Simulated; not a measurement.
# Sr: a sweep of the smearing

Aim: hold Sr and all else fixed and vary the smearing, to see how far energy and properties move.

Method: DFT, PBE, all-electron LAPW, scalar-relativistic.

### Step 1. Starting point

The structure is cubic, space group Fm-3m (No. 225). The conventional cell has a = 6.085 Å, b = 6.085 Å, c = 6.085 Å, α = 90.00°, β = 90.00°, γ = 90.00°. Sr (site symmetry m-3m) has 12 Sr at 4.30 Å as nearest neighbours.

As a file:

```xyz
1
Lattice="0.0000 3.0423 3.0423 3.0423 0.0000 3.0423 3.0423 3.0423 0.0000" Properties=species:S:1:pos:R:3 pbc="T T T"
Sr    0.0000    0.0000    0.0000
```

The geometry is a database entry used as it stands. It may stem from high pressure or temperature, or be incomplete, so it serves as a test cell.

### Step 2. With Fermi–Dirac smearing of 0.28 eV

File input.yaml:

```yaml
crystal:
  lattice:
    - [0.0, 3.04235, 3.04235]
    - [3.04235, 0.0, 3.04235]
    - [3.04235, 3.04235, 0.0]
  atoms:
    - { symbol: Sr, position: [0.0, 0.0, 0.0] }
kpoints:
  mp_grid: { grid: [10, 10, 10] }
scf:
  occupations: { method: fermi_dirac, width: 0.28 }
hamiltonian:
  xc: pbe
  pseudopotentials: { kind: all_electron, lapw: { basis_error: 0.0005 } }
output:
  forces: true
  stress: true
  eigenvalues: true
```

The log of the run, cut to the lines that bear on the results:

```text
LAPW: plane waves up to 4.471 Å⁻¹, error target 5.0e-4 eV per atom; small_component_spin mean_spin; Sr in spheres of 2.151 Å, 20 of its electrons in bands, Dirac shells []
band count auto-derived: 15 (N_el = 20.0; filled up to band 10; 14 by the electrons, moments and atoms)
[...]
Pseudopotentials: kind: all_electron
Pseudopotential: Sr, LAPW, valence charge 20, Koelling and Harmon's equation, gaussian nucleus
Functional definition: PBE
[...]
Crystal: 1 atoms, lattice volume = 56.319 Å³
Basis set: ecut = 76.16888246051714 eV, 65 PW (Γ), exchange–correlation at level 2
Bands: 15, of which v1, the nominal top of the filled ones, is band 10 counted from 1 (9 counted from 0)
Symmetry: 48 space group operations
Space group: Fm-3m (ITA 225), of the structure as read, at distance tolerance 3.8e-5 Å
k-points: 47 of 1000
[...]
SCF iter   1: F=—  HF=-86519.265409 eV  |F-HF|=—  |Δ(HF+E_count)|=         —  Δρ=2.54e-3  dr2=7.21e-3  ethr=3.60e-5  ⟨swp⟩=3.7  Hψ=4663  notcnv=0
[...]
SCF iter   7: F=-86519.273885 eV  HF=-86519.273885 eV  |F-HF|=1.60e-8  |Δ(HF+E_count)|=   3.63e-7  Δρ=9.46e-6  dr2=8.18e-8  ethr=4.37e-9  ⟨swp⟩=2.9  Hψ=2255  notcnv=0
[...]
SCF converged after 7 iterations
Free energy (F): -86519.273885 eV
[...]
E sigma→0 (E₀):  -86519.101877 eV
Entropy (-TS):   -0.344017 eV (-344.017 meV/atom)
Fermi energy:    5.662428 eV
[...]
--- Forces (eV/Å), atoms counted from 1 ---
  atom   1  Sr     0.00000000     0.00000000    -0.00000000
[...]
--- Stress (GPa, compression-positive) ---
       -0.133783       0.000000       0.000000
        0.000000      -0.133783       0.000000
        0.000000       0.000000      -0.133783
  P = ⅓ Tr σ = -0.1338 GPa (-1.338 kbar)
--- Band table (eV; the first three rows and the last of 47) ---
  k-point 0: bands = ["-117.8175", "-117.8175", "-117.8175", "-117.8172", "-117.8172", "-30.8139", "-12.7104", "-12.7104", "-12.7104", "2.1758", "8.1224", "8.1224", "8.1224", "9.5622", "9.5622"]
[...]
```

Wall time 4.2 s (1 thread, shared host).

Read from it: pressure -0.13 GPa; no gap.

### Step 3. With Methfessel–Paxton smearing of 0.2 eV

Changes to input.yaml since step 2:

```diff
@@ -10,3 +10,3 @@
 scf:
-  occupations: { method: fermi_dirac, width: 0.28 }
+  occupations: { method: methfessel_paxton, width: 0.2 }
 hamiltonian:
```

The log of the run, cut to the lines that bear on the results:

```text
LAPW: plane waves up to 4.471 Å⁻¹, error target 5.0e-4 eV per atom; small_component_spin mean_spin; Sr in spheres of 2.151 Å, 20 of its electrons in bands, Dirac shells []
[...]
Pseudopotentials: kind: all_electron
Pseudopotential: Sr, LAPW, valence charge 20, Koelling and Harmon's equation, gaussian nucleus
Functional definition: PBE
[...]
Crystal: 1 atoms, lattice volume = 56.319 Å³
Basis set: ecut = 76.16888246051714 eV, 65 PW (Γ), exchange–correlation at level 2
Bands: 14, of which v1, the nominal top of the filled ones, is band 10 counted from 1 (9 counted from 0)
Symmetry: 48 space group operations
Space group: Fm-3m (ITA 225), of the structure as read, at distance tolerance 3.8e-5 Å
k-points: 47 of 1000
[...]
SCF iter   1: F=—  HF=-86519.095364 eV  |F-HF|=—  |Δ(HF+E_count)|=         —  Δρ=3.27e-3  dr2=1.34e-2  ethr=6.72e-5  ⟨swp⟩=3.3  Hψ=4307  notcnv=0
[...]
Free energy (F): -86519.102690 eV
[...]
E sigma→0 (E₀):  -86519.101819 eV
Entropy (-TS):   -0.003483 eV (-3.483 meV/atom)
Fermi energy:    5.795371 eV
Step filling:    the computed levels leave a gap of 0.0096 eV = 0.0 smearing widths at the electron count; against every level under it full and every level over it empty, smearing changes F+E_penalty+E_count by -3.988 meV and its σ→0 estimate by -3.118 meV
[...]
--- Forces (eV/Å), atoms counted from 1 ---
  atom   1  Sr     0.00000000     0.00000000     0.00000000
[...]
--- Stress (GPa, compression-positive) ---
       -0.296118       0.000000      -0.000000
        0.000000      -0.296118       0.000000
       -0.000000       0.000000      -0.296118
  P = ⅓ Tr σ = -0.2961 GPa (-2.961 kbar)
--- Band table (eV; the first three rows and the last of 47) ---
  k-point 0: bands = ["-117.8631", "-117.8631", "-117.8631", "-117.8619", "-117.8619", "-30.8580", "-12.7508", "-12.7508", "-12.7508", "2.1730", "8.1055", "8.1055", "8.1055", "9.5353"]
[...]
```

Wall time 4.6 s (1 thread, shared host).

Read from it: pressure -0.30 GPa; no gap.

### Step 4. With Gaussian smearing of 0.2 eV

Changes to input.yaml since step 3:

```diff
@@ -10,3 +10,3 @@
 scf:
-  occupations: { method: methfessel_paxton, width: 0.2 }
+  occupations: { method: gaussian, width: 0.2 }
 hamiltonian:
```

The log of the run, cut to the lines that bear on the results:

```text
LAPW: plane waves up to 4.471 Å⁻¹, error target 5.0e-4 eV per atom; small_component_spin mean_spin; Sr in spheres of 2.151 Å, 20 of its electrons in bands, Dirac shells []
[...]
Pseudopotentials: kind: all_electron
Pseudopotential: Sr, LAPW, valence charge 20, Koelling and Harmon's equation, gaussian nucleus
Functional definition: PBE
[...]
Crystal: 1 atoms, lattice volume = 56.319 Å³
Basis set: ecut = 76.16888246051714 eV, 65 PW (Γ), exchange–correlation at level 2
Bands: 14, of which v1, the nominal top of the filled ones, is band 10 counted from 1 (9 counted from 0)
Symmetry: 48 space group operations
Space group: Fm-3m (ITA 225), of the structure as read, at distance tolerance 3.8e-5 Å
k-points: 47 of 1000
[...]
SCF iter   1: F=—  HF=-86519.108873 eV  |F-HF|=—  |Δ(HF+E_count)|=         —  Δρ=3.18e-3  dr2=1.27e-2  ethr=6.33e-5  ⟨swp⟩=3.3  Hψ=4313  notcnv=0
[...]
SCF iter   8: F=-86519.116302 eV  HF=-86519.116302 eV  |F-HF|=1.41e-8  |Δ(HF+E_count)|=   2.00e-8  Δρ=5.15e-6  dr2=2.26e-8  ethr=6.47e-10  ⟨swp⟩=2.0  Hψ=2043  notcnv=0
[...]
SCF converged after 8 iterations
Free energy (F): -86519.116302 eV
[...]
E sigma→0 (E₀):  -86519.103055 eV
Entropy (-TS):   -0.026494 eV (-26.494 meV/atom)
Fermi energy:    5.773485 eV
[...]
--- Forces (eV/Å), atoms counted from 1 ---
  atom   1  Sr     0.00000000     0.00000000    -0.00000000
[...]
--- Stress (GPa, compression-positive) ---
       -0.269768       0.000000      -0.000000
        0.000000      -0.269768       0.000000
       -0.000000       0.000000      -0.269768
  P = ⅓ Tr σ = -0.2698 GPa (-2.698 kbar)
--- Band table (eV; the first three rows and the last of 47) ---
  k-point 0: bands = ["-117.8605", "-117.8605", "-117.8605", "-117.8593", "-117.8593", "-30.8559", "-12.7488", "-12.7488", "-12.7488", "2.1728", "8.1062", "8.1062", "8.1062", "9.5370"]
[...]
```

It took 4.6 s on 1 thread, shared host.

Read from it: pressure -0.27 GPa; no gap.

### Step 5. With Fermi–Dirac smearing of 0.01 eV

Changes to input.yaml since step 4:

```diff
@@ -10,3 +10,3 @@
 scf:
-  occupations: { method: gaussian, width: 0.2 }
+  occupations: { method: fermi_dirac, width: 0.01 }
 hamiltonian:
```

The log of the run, cut to the lines that bear on the results:

```text
LAPW: plane waves up to 4.471 Å⁻¹, error target 5.0e-4 eV per atom; small_component_spin mean_spin; Sr in spheres of 2.151 Å, 20 of its electrons in bands, Dirac shells []
[...]
Pseudopotentials: kind: all_electron
Pseudopotential: Sr, LAPW, valence charge 20, Koelling and Harmon's equation, gaussian nucleus
Functional definition: PBE
[...]
Crystal: 1 atoms, lattice volume = 56.319 Å³
Basis set: ecut = 76.16888246051714 eV, 65 PW (Γ), exchange–correlation at level 2
Bands: 14, of which v1, the nominal top of the filled ones, is band 10 counted from 1 (9 counted from 0)
Symmetry: 48 space group operations
Space group: Fm-3m (ITA 225), of the structure as read, at distance tolerance 3.8e-5 Å
k-points: 47 of 1000
[...]
SCF iter   1: F=—  HF=-86519.092157 eV  |F-HF|=—  |Δ(HF+E_count)|=         —  Δρ=3.12e-3  dr2=1.22e-2  ethr=6.10e-5  ⟨swp⟩=3.3  Hψ=4313  notcnv=0
[...]
SCF iter   8: F=-86519.099411 eV  HF=-86519.099411 eV  |F-HF|=1.49e-8  |Δ(HF+E_count)|=   3.19e-8  Δρ=5.21e-6  dr2=2.25e-8  ethr=7.92e-10  ⟨swp⟩=2.0  Hψ=2026  notcnv=0
[...]
SCF converged after 8 iterations
Free energy (F): -86519.099411 eV
[...]
E sigma→0 (E₀):  -86519.098838 eV
Entropy (-TS):   -0.001146 eV (-1.146 meV/atom)
Fermi energy:    5.792506 eV
[...]
--- Forces (eV/Å), atoms counted from 1 ---
  atom   1  Sr     0.00000000    -0.00000000     0.00000000
[...]
--- Stress (GPa, compression-positive) ---
       -0.335055      -0.000000       0.000000
       -0.000000      -0.335055       0.000000
        0.000000       0.000000      -0.335055
  P = ⅓ Tr σ = -0.3351 GPa (-3.351 kbar)
--- Band table (eV; the first three rows and the last of 47) ---
  k-point 0: bands = ["-117.8572", "-117.8572", "-117.8572", "-117.8560", "-117.8560", "-30.8509", "-12.7441", "-12.7441", "-12.7441", "2.1736", "8.1084", "8.1084", "8.1084", "9.5390"]
[...]
```

Wall time 4.2 s (1 thread, shared host).

Read from it: pressure -0.34 GPa; no gap.

### Step 6. With tetrahedron filling

Changes to input.yaml since step 5:

```diff
@@ -10,3 +10,3 @@
 scf:
-  occupations: { method: fermi_dirac, width: 0.01 }
+  occupations: { method: tetrahedron }
 hamiltonian:
```

The log of the run, cut to the lines that bear on the results:

```text
Warning: output.forces, output.stress, relax.cell or npt_langevin: where a Kohn–Sham band that disperses or a degenerate level is filled in part under the method tetrahedron, the forces or the stress that this run publishes need not agree with its energy (scf.occupations.method in the [...]
LAPW: plane waves up to 4.471 Å⁻¹, error target 5.0e-4 eV per atom; small_component_spin mean_spin; Sr in spheres of 2.151 Å, 20 of its electrons in bands, Dirac shells []
[...]
Pseudopotentials: kind: all_electron
Pseudopotential: Sr, LAPW, valence charge 20, Koelling and Harmon's equation, gaussian nucleus
Functional definition: PBE
[...]
davidson cushion auto → on  (no smearing: the cushion is to keep the highest requested band from converging to the state above it; pin scf.eigensolver.cushion to override)
Crystal: 1 atoms, lattice volume = 56.319 Å³
Basis set: ecut = 76.16888246051714 eV, 65 PW (Γ), exchange–correlation at level 2
[...]
SCF iter   8: F=-86519.098648 eV  HF=-86519.098648 eV  |F-HF|=1.85e-8  |Δ(HF+E_count)|=   4.72e-7  Δρ=5.58e-6  dr2=2.37e-8  ethr=9.96e-10  ⟨swp⟩=2.0  Hψ=2209  notcnv=0
[...]
SCF converged after 8 iterations
Stability not checked: this state was not tested for a lower state beside it, because cold or Methfessel-Paxton smearing, or corrected tetrahedra, fill the levels in a way that the test cannot read (fill_not_monotonic; see scf.lower_state_search)
Free energy (F): -86519.098648 eV
[...]
E sigma→0 (E₀):  -86519.098648 eV
Entropy (-TS):   -0.000385 eV (-0.385 meV/atom)
Fermi energy:    5.818599 eV
[...]
--- Forces (eV/Å), atoms counted from 1 ---
  atom   1  Sr    -0.00000000    -0.00000000    -0.00000000
[...]
--- Stress (GPa, compression-positive) ---
       -0.426933       0.000000       0.000000
        0.000000      -0.426933      -0.000000
        0.000000      -0.000000      -0.426933
  P = ⅓ Tr σ = -0.4269 GPa (-4.269 kbar)
--- Band table (eV; the first three rows and the last of 47) ---
  k-point 0: bands = ["-117.8574", "-117.8574", "-117.8574", "-117.8560", "-117.8560", "-30.8491", "-12.7426", "-12.7426", "-12.7426", "2.1748", "8.1097", "8.1097", "8.1097", "9.5389"]
[...]
```

Run time: 3.6 s. Hardware: 1 thread, shared host.

### Step 7. The sweep in one table

```
                            smearing  energy from the first row (meV/atom)  SCF cycles, all passes   time
     Fermi–Dirac smearing of 0.28 eV                                  0.00                       7  4.2 s
Methfessel–Paxton smearing of 0.2 eV                                  0.06                       8  4.6 s
         Gaussian smearing of 0.2 eV                                 -1.18                       8  4.6 s
     Fermi–Dirac smearing of 0.01 eV                                  3.04                       8  4.2 s
                 tetrahedron filling                                  3.23                       8  3.6 s
```

Energies are those extrapolated to zero smearing.

### Step 8. Outcome

| quantity | value |
| --- | --- |
| largest change of energy from «Fermi–Dirac smearing of 0.28 eV» (zero smearing) | 3.2 meV/atom (tetrahedron filling) |
| pressure, lowest to highest (LAPW) | -0.34 to -0.13 GPa |

Across the runs the energy spans 4.4 meV/atom. The pressure spans 0.20 GPa (LAPW, the tetrahedron run left out, since its derivatives are unreliable).
